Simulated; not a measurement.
# FeCo3: altered inputs and their outcomes, part 2 of 2

This session on FeCo3 sets out to alter the input in ways that users do by mistake, and trace each outcome to its cause.

DFT r2SCAN, scalar-relativistic, plane waves, PAW. Earlier steps stand in the parts before.

The input of step 2, to which the differences refer:

```yaml
crystal:
  lattice:
    - [2.46601, 0.0, 0.0]
    - [0.0, 2.46601, 0.0]
    - [0.0, 0.0, 7.063459]
  atoms:
    - { symbol: Fe, position: [0.0, 0.0, 0.0], spin: 3.07 }
    - { symbol: Co, position: [0.5, 0.5, 0.745404], spin: 2.07 }
    - { symbol: Co, position: [0.0, 0.0, 0.5], spin: 2.1 }
    - { symbol: Co, position: [0.5, 0.5, 0.254596], spin: 2.07 }
basis:
  ecutwfc: 500
kpoints:
  mp_grid: { grid: [16, 16, 6] }
hamiltonian:
  xc: r2scan
scf:
  occupations: { method: gaussian, width: 0.1 }
output:
  forces: true
  stress: true
  eigenvalues: true
  populations: true
  write_density: true
  write_potential: true
  elf: true
  volumetric_format: npy
magnetization:
  spin_polarized: true
```

## Step 5: Trial 3: an altered input

The input, input.yaml:

```yaml
crystal:
  lattice:
    - [2.46601, 0.0, 0.0]
    - [0.0, 2.46601, 0.0]
    - [0.0, 0.0, 7.063459]
  atoms:
    - { symbol: Fe, position: [0.0, 0.0, 0.0], spin: 0.1 }
    - { symbol: Co, position: [0.5, 0.5, 0.745404], spin: 0.1 }
    - { symbol: Co, position: [0.0, 0.0, 0.5], spin: 0.1 }
    - { symbol: Co, position: [0.5, 0.5, 0.254596], spin: 0.1 }
basis:
  ecutwfc: 500
kpoints:
  mp_grid: { grid: [16, 16, 6] }
hamiltonian:
  xc: r2scan
scf:
  occupations: { method: gaussian, width: 0.1 }
  lower_state_search: "off"
output:
  forces: true
  stress: true
  eigenvalues: true
  populations: true
magnetization:
  spin_polarized: true
```

On the command line:

```sh
$ dft run input.yaml --threads 1 --pin off --max-ram 2560MiB --backend cpu --events-out ev --progress --plain --runs-dir out
```

Standard output, shortened:

```text
Warning: RAYON_NUM_THREADS=1 ignored (pool sized by the plan → 1); use --threads N
[...]
Pseudopotentials: kind: paw
Pseudopotential: Fe, paw, valence charge 16, recommended cutoff 500 eV (meta_gga), Fe.paw
Pseudopotential: Co, paw, valence charge 17, recommended cutoff 500 eV (meta_gga), Co.paw
Functional definition: r2SCAN
[...]
Crystal: 4 atoms, lattice volume = 42.954 Å³
Basis set: ecut = 500 eV, 1125 PW (Γ), exchange–correlation on 72×72×216 points (64 copies of the dense FFT grid, shifted against one another)
Bands: 41, of which v1, the nominal top of the filled ones, is band 34 counted from 1 (33 counted from 0)
Symmetry: 16 space group operations
Space group: P4/mmm (ITA 123), of the structure as read, at distance tolerance 3.5e-5 Å
Magnetic group: BNS 123.339 (UNI 999), of the structure as read, at distance tolerance 3.5e-5 Å
k-points: 180 of 1536
[...]
Starting moments: Σ|m| = 0.4 μB on 4 of 4 sites
[...]
Free energy (F): -19880.516799 eV
[...]
E sigma→0 (E₀):  -19880.509835 eV
Entropy (-TS):   -0.013927 eV (-3.482 meV/atom)
Fermi energy:    19.414764 eV
[...]
--- Forces (eV/Å), atoms counted from 1 ---
  atom   1  Fe    -0.00000000     0.00000000     0.00000000
  atom   2  Co     0.00000000     0.00000000    -0.43641708
  atom   3  Co    -0.00000000     0.00000000     0.00000000
  atom   4  Co     0.00000000     0.00000000     0.43641708
[...]
--- Stress (GPa, compression-positive) ---
        6.194693       0.000000       0.000000
        0.000000       6.194693       0.000000
        0.000000       0.000000       7.504582
  P = ⅓ Tr σ = 6.6313 GPa (66.313 kbar)
--- Band table (eV; the first three rows and the last of 360) ---
[...]
--- Löwdin populations: 4 sites ---
  site symbol       q [e]    m [muB]
     0     Fe     15.7527     2.8547
     1     Co     16.7550     1.8811
     2     Co     16.7594     1.9005
     3     Co     16.7550     1.8811
  spilling = 0.014596 (of n_electrons = 67.000000)
```

It took 7.3 min on 1 thread of Intel Xeon at 2.50GHz (Skylake/Cascade Lake), shared host; peak memory 0.85 GiB.

The change (starting moments far too small) does no harm here: energy and pressure stay within 1 meV/atom and 0.3 GPa of the sound run.

## Step 6: What came out

This closing draws on all 2 parts.

| quantity | value |
| --- | --- |
| trial 1 | a smearing that washes the moments out: converged, wrong result |
| trial 2 | a functional's name that the program doesn't know: refused |
| trial 3 | starting moments far too small: converged, no harm here |

The listed cell is far from this method's equilibrium (6.6 GPa, forces up to 0.44 eV/Å), so its values are not those of the relaxed crystal. Of the 3 altered inputs in this session: 1 refused, 1 finished with a wrong result and 1 finished with little harm. Those that finish are the dangerous kind: their numbers look like results, and only the log's warnings or a comparison with a sound run give them away. Other magnetic orders or occupations could lie lower; they were not searched in full.
